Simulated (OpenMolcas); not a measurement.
# Au⁵⁺ among point charges: CASSCF and CASPT2 levels and susceptibility

How does a field of 4 point charges split the states of Au⁵⁺, and what χT follows?

Method: state-averaged CASSCF and CASPT2, spin-orbit coupling by RASSI with atomic mean-field integrals. Code: OpenMolcas 26.06.

## 1. What is computed

| Quantity | Value |
| --- | --- |
| Species | Au⁵⁺ (gold, Z = 79, 74 electrons) |
| Basis | ANO-RCC-VDZP [7s6p4d2f], 59 functions |
| Scalar Hamiltonian | DKH2, point nucleus |
| Inactive shells | 1s 2s 2p 3s 3p 3d 4s 4p 4d 4f 5s 5p |
| Active space | 6 electrons in 5 orbitals (5d) |
| Some configurations of this space | 5d6 |
| Orbitals | optimised for each spin and parity, averaged over all roots |

The outer shells:

5d6
```
5d [↑↓][↑ ][↑ ][↑ ][↑ ]
```

The ion sits among 4 point charges of -1.25 e arranged as a tetrahedron (Td), 2.26 Å from the ion.

Each step is its own input file, run in one work folder so that later steps find the files of earlier ones. Labels, J, g values, rates, χT and fits are worked out afterwards by a script from the matrices that RASSI stores.

## 2. Basis and integrals

a.inp

```
&GATEWAY
Coord
1

Au 0.0 0.0 0.0
Basis=ANO-RCC-VDZP
Group=NoSym
NoMove
AngMom=0.0 0.0 0.0
AMFI
XField
4 Angstrom 0
1.304812 1.304812 1.304812 -1.250000
1.304812 -1.304812 -1.304812 -1.250000
-1.304812 1.304812 -1.304812 -1.250000
-1.304812 -1.304812 1.304812 -1.250000
&SEWARD
```

Log:

```text
Basis set label: AU.ANO-RCC...7S6P4D2F.

      Electronic valence basis set:
      ------------------
      Associated Effective Charge  79.000000 au
      Associated Actual Charge     79.000000 au
      Nuclear Model: Point charge

      Shell  nPrim  nBasis  Cartesian Spherical Contaminant
         s      24       7        X
         p      21       6        X
         d      15       4                 X
         f      11       2                 X
                  Relativistic Douglas-Kroll-Hess integrals:
                    - DKH order of Hamiltonian: 2
                    - DKH order of Properties : 0
                  Atomic mean-field integrals
```

## 3. Reference wave functions, quintets, 5 roots

a.inp

```
&RASSCF
FileOrb=start.orb
Symmetry=1
Spin=5
nActEl=6 0 0
Inactive=34
Ras2=5
CIRoot=5 5 1
SDav=5
CIMx=300
Iter=120 100
PrWF=0.3
OrbListing=Nothing
MaxOrb=0
>>> COPY $Project.JobIph JOB001
```

start.orb holds the contracted functions of the basis, ordered by shell, or the orbitals of the step before.

Log, cut to the lines that bear on the results:

```text
[...]
      Number of active orbitals                  5
[...]
      Spin quantum number                      2.0
[...]
      Active orbitals                            5
[...]
      Number of CSFs                             5
      Number of root(s) required                 5
[...]
      Convergence after  7 iterations
[...]
      Natural orbitals and occupation numbers for root  1
      sym 1:   1.000000   2.000000   1.000000   1.000000   1.000000
      Natural orbitals and occupation numbers for root  2
      sym 1:   1.000000   1.000000   2.000000   1.000000   1.000000
      Natural orbitals and occupation numbers for root  3
      sym 1:   1.000000   1.000000   1.000000   2.000000   1.000000
::    RASSCF root number  1 Total energy: -18993.51625848
::    RASSCF root number  2 Total energy: -18993.51625848
::    RASSCF root number  3 Total energy: -18993.51170834
::    RASSCF root number  4 Total energy: -18993.51170834
::    RASSCF root number  5 Total energy: -18993.51170834
```

## 4. Reference wave functions, triplets, 45 roots

a.inp

```
&RASSCF
FileOrb=start.orb
Symmetry=1
Spin=3
nActEl=6 0 0
Inactive=34
Ras2=5
CIRoot=45 45 1
SDav=45
CIMx=300
Iter=120 100
PrWF=0.3
OrbListing=Nothing
MaxOrb=0
>>> COPY $Project.JobIph JOB002
```

Log, cut to the lines that bear on the results:

```text
[...]
      Number of active orbitals                  5
[...]
      Spin quantum number                      1.0
[...]
      Active orbitals                            5
[...]
      Number of CSFs                            45
      Number of root(s) required                45
[...]
      Convergence after  7 iterations
[...]
      Natural orbitals and occupation numbers for root  1
      sym 1:   0.720189   1.015831   1.576662   1.016454   1.670865
      Natural orbitals and occupation numbers for root  2
      sym 1:   0.723222   1.015942   1.646497   1.013182   1.601157
      Natural orbitals and occupation numbers for root  3
      sym 1:   1.013120   1.016264   1.649409   0.722974   1.598233
::    RASSCF root number  1 Total energy: -18993.42210076
::    RASSCF root number  2 Total energy: -18993.42210076
::    RASSCF root number  3 Total energy: -18993.42210076
[...]
::    RASSCF root number 27 Total energy: -18993.39660725
::    RASSCF root number 28 Total energy: -18993.39365886
::    RASSCF root number 29 Total energy: -18993.39365886
::    RASSCF root number 30 Total energy: -18993.39365886
```

## 5. CASSCF: singlets, 50 roots

a.inp

```
&RASSCF
FileOrb=start.orb
Symmetry=1
Spin=1
nActEl=6 0 0
Inactive=34
Ras2=5
CIRoot=50 50 1
SDav=50
CIMx=300
Iter=120 100
PrWF=0.3
OrbListing=Nothing
MaxOrb=0
>>> COPY $Project.JobIph JOB003
```

Log, cut to the lines that bear on the results:

```text
[...]
      Number of active orbitals                  5
[...]
      Spin quantum number                      0.0
[...]
      Active orbitals                            5
[...]
      Number of CSFs                            50
      Number of root(s) required                50
[...]
      Convergence after  6 iterations
[...]
      Natural orbitals and occupation numbers for root  1
      sym 1:   0.993578   1.724267   1.541027   0.703025   1.038103
      Natural orbitals and occupation numbers for root  2
      sym 1:   0.829559   1.541027   1.724267   1.120112   0.785034
      Natural orbitals and occupation numbers for root  3
      sym 1:   1.061012   1.316346   1.927344   0.936186   0.759113
::    RASSCF root number  1 Total energy: -18993.37530949
::    RASSCF root number  2 Total energy: -18993.37530949
::    RASSCF root number  3 Total energy: -18993.37493788
[...]
::    RASSCF root number 27 Total energy: -18993.32753027
::    RASSCF root number 28 Total energy: -18993.32753027
::    RASSCF root number 29 Total energy: -18993.30390987
::    RASSCF root number 30 Total energy: -18993.30390987
```

## 6. RASSI: spin-orbit coupling between the states

a.inp

```
&RASSI
NrOfJobIphs=3 5 45 50
1 2 3 4 5
1 2 3 4 5 6 7 8 9 10 11 12 13 14 15 16 17 18 19 20 21 22 23 24 25 26 27
28 29 30 31 32 33 34 35 36 37 38 39 40 41 42 43 44 45
1 2 3 4 5 6 7 8 9 10 11 12 13 14 15 16 17 18 19 20 21 22 23 24 25 26 27
28 29 30 31 32 33 34 35 36 37 38 39 40 41 42 43 44 45 46 47 48 49 50
IphNames
JOB001
JOB002
JOB003
EJob
SpinOrbit
DIPRint=1.0
SOCoupling=1000.0
Subsets=2
Property=9
'ANGMOM' 1 'ANGMOM' 2 'ANGMOM' 3 'MLTPL  1' 1 'MLTPL  1' 2 'MLTPL  1' 3
'AMFI' 1 'AMFI' 2 'AMFI' 3
SOProperty=3
'ANGMOM' 1 'ANGMOM' 2 'ANGMOM' 3
```

Log, cut to the lines that bear on the results:

```text
SPIN-FREE ENERGIES:
  (Shifted by EMIN (a.u.) =     -18993.5162584770)
 SF State       Relative EMIN(au)   Rel lowest level(eV)    D:o, cm**(-1)      L_eff
     1             0.0000000000        0.0000000000              0.0000         2.0
     2             0.0000000000        0.0000000000              0.0000         2.0
     3             0.0045501394        0.1238156015            998.6402         2.0
     4             0.0045501394        0.1238156015            998.6402         2.0
     5             0.0045501394        0.1238156015            998.6402         2.0
     6             0.0941577193        2.5621620674          20665.2307         4.9
     7             0.0941577193        2.5621620674          20665.2307         4.9
     8             0.0941577193        2.5621620674          20665.2307         4.9
     9             0.0953541096        2.5947175069          20927.8081         5.0
    10             0.0953541096        2.5947175069          20927.8081         5.0
[...]
Eigenvalues of complex Hamiltonian:
   -----------------------------------
  (Shifted by EMIN (a.u.) =     -18993.5162584770)
 SO State       Relative EMIN(au)   Rel lowest level(eV)    D:o, cm**(-1)     J-value
     1            -0.0599573881        0.0000000000              0.0000         3.2
     2            -0.0597837230        0.0047256680             38.1151         2.4
     3            -0.0597837230        0.0047256680             38.1151         3.4
     4            -0.0597837230        0.0047256680             38.1151         3.6
     5            -0.0597108374        0.0067089848             54.1116         3.2
     6            -0.0597108374        0.0067089847             54.1116         3.2
     7            -0.0593382896        0.0168465265            135.8764         3.0
     8            -0.0593382896        0.0168465265            135.8764         3.3
     9            -0.0593382896        0.0168465265            135.8764         3.2
    10            -0.0232554511        0.9987105832           8055.1441         1.2
    11            -0.0232554511        0.9987105832           8055.1441         1.8
[...]
```

These steps: 29 s of run time, 1 thread, shared host.

Spin-free states, with their symmetry labels:

```tsv
state	degeneracy	E (cm-1)	free-ion L (%)
5E	2	0	D (100)
5T2	3	999	D (100)
3T1	3	20665	H (96)
3E	2	20928	H (100)
3T2	3	21515	H (98)
3T1	3	21726	H (95)
3T1	3	23706	P (70)
3A2	1	24066	F (100)
3T2	3	24395	F (96)
3T1	3	25072	F (75)
3A1	1	25790	G (100)
3T1	3	26206	G (95)
3E	2	26260	G (99)
3T2	3	26908	G (98)
1E	2	30935	I (98)
1T2	3	31016	I (97)
1A2	1	31301	I (100)
1T2	3	31955	I (93)
1T1	3	31994	I (89)
1A1	1	32007	I (85)
1T2	3	33037	G (89)
3E	2	33102	D (100)
3T2	3	33552	D (100)
1E	2	33839	G (98)
```

With spin-orbit coupling:

```
E (cm-1)  Degeneracy  Label  2S+1
     0.0           1     A1     5
    38.1           3     T1     5
    54.1           2      E     5
   135.9           3     T2     5
    8055           2      E     5
    8274           3     T2     5
    9748           1     A2     5
   10259           3     T2     5
   10552           3     T1     5
   14556           1     A1     5
   14598           3     T1     5
   20582           3     T2     3
   21121           2      E     3
   21312           3     T1     3
   21550           1     A1     3
   26774           1     A1     3
   26814           3     T1     3
   26844           2      E     3
   26845           3     T1     3
   26866           3     T2     3
   27022           3     T2     3
   27095           3     T1     3
   27138           1     A2     3
   27212           3     T2     3
```

The table of states holds 24 of 43 computed; the rest, higher up, is left out.

Powder χT (cm³ K/mol): 0.38 at 2 K, 0.94 at 5 K, 1.88 at 10 K, 3.39 at 20 K, 4.65 at 50 K, 4.98 at 100 K, 5.06 at 150 K, 5.10 at 200 K, 5.11 at 250 K, 5.12 at 300 K.

A ligand-field fit to the states below 45000 cm-1 gives 10Dq = -949 cm-1, B = 1003 cm-1 and C = 4175 cm-1 (C/B = 4.16), with a deviation of 15 cm-1.

Orbitals of the lowest block (energies include the constant potential of the surroundings):

```tsv
shell	space	energy (hartree)	mean occupation	⟨r²⟩ (bohr²)
1s	inactive	-2977.3590	2.000	0.000362
2s	inactive	-532.4801	2.000	0.00591
2p	inactive	-462.9938	6.000	0.00497
3s	inactive	-129.2762	2.000	0.0385
3p	inactive	-108.6464	6.000	0.0394
3d	inactive	-85.4321	10.000	0.0330
4s	inactive	-30.4992	2.000	0.187
4p	inactive	-23.5764	6.000	0.212
4d	inactive	-14.8595	10.000	0.242
4f	inactive	-5.1993	14.000	0.294
5s	inactive	-6.0275	2.000	0.979
5p	inactive	-4.0340	6.000	1.24
5d	RAS2		6.000	2.03
```

(Continued in part 2 of 2.)

Cost: of two timed runs behind this, the shorter took 21 s of wall time and the longer 29 s, on one thread (processor not recorded).
